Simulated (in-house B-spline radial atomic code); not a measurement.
# Pu¹⁶⁺: ionisation energy by several methods

An exercise on one series of results from a longer session: the logs are not shown, and one member is left open.

The numbers are computed with in-house B-spline radial atomic code version 1 (Dirac-Coulomb, several functionals; spherical all-electron atom at the radial basis limit), except any that are marked as measured or tabulated.

### Starting point

| Quantity | Value |
| --- | --- |
| element | plutonium (Z = 94) |
| charge | +16 |
| electrons | 78 |
| configuration | [Xe] 4f14 5d10 |
| nucleus | Fermi, rms radius 5.895 fm |

The outer shells:

[Xe] 4f14 5d10
```
[Xe] core
4f [↑↓][↑↓][↑↓][↑↓][↑↓][↑↓][↑↓]
5d [↑↓][↑↓][↑↓][↑↓][↑↓]
```

The first run:

The run's settings:

```ini
Z = 94
electrons = 78.0
configuration = [Xe] 4f14 5d10
hamiltonian = dirac
method = lda,
spin_polarised = False
nucleus = fermi
rms_radius = 5.8948
mass_number = 244
atomic_mass = 244.064204401
speed_of_light = 137.035999084
```

Steps of the session up to this table: exchange-only LDA; AM05; PBE; RPBE.

One of the session's tables, all rows but one given; the rest of the session is left out.

| method | ΔSCF (eV) | with Breit, QED, recoil (eV) |
| --- | --- | --- |
| exchange-only LDA | 392.26 | 392.10 |
| AM05 | 394.44 | 394.28 |
| PBE | ? | ? |
| RPBE | 394.41 | 394.25 |

Estimate the missing values for PBE.

As computed: ΔSCF (eV): 394.42; with Breit, QED, recoil (eV): 394.27. In the column «ΔSCF (eV)» it lies between RPBE (394.41) and AM05 (394.44).

Cost: 4 timed runs behind this took 2.2 to 2.8 s of wall time each, on one thread (processor not recorded).
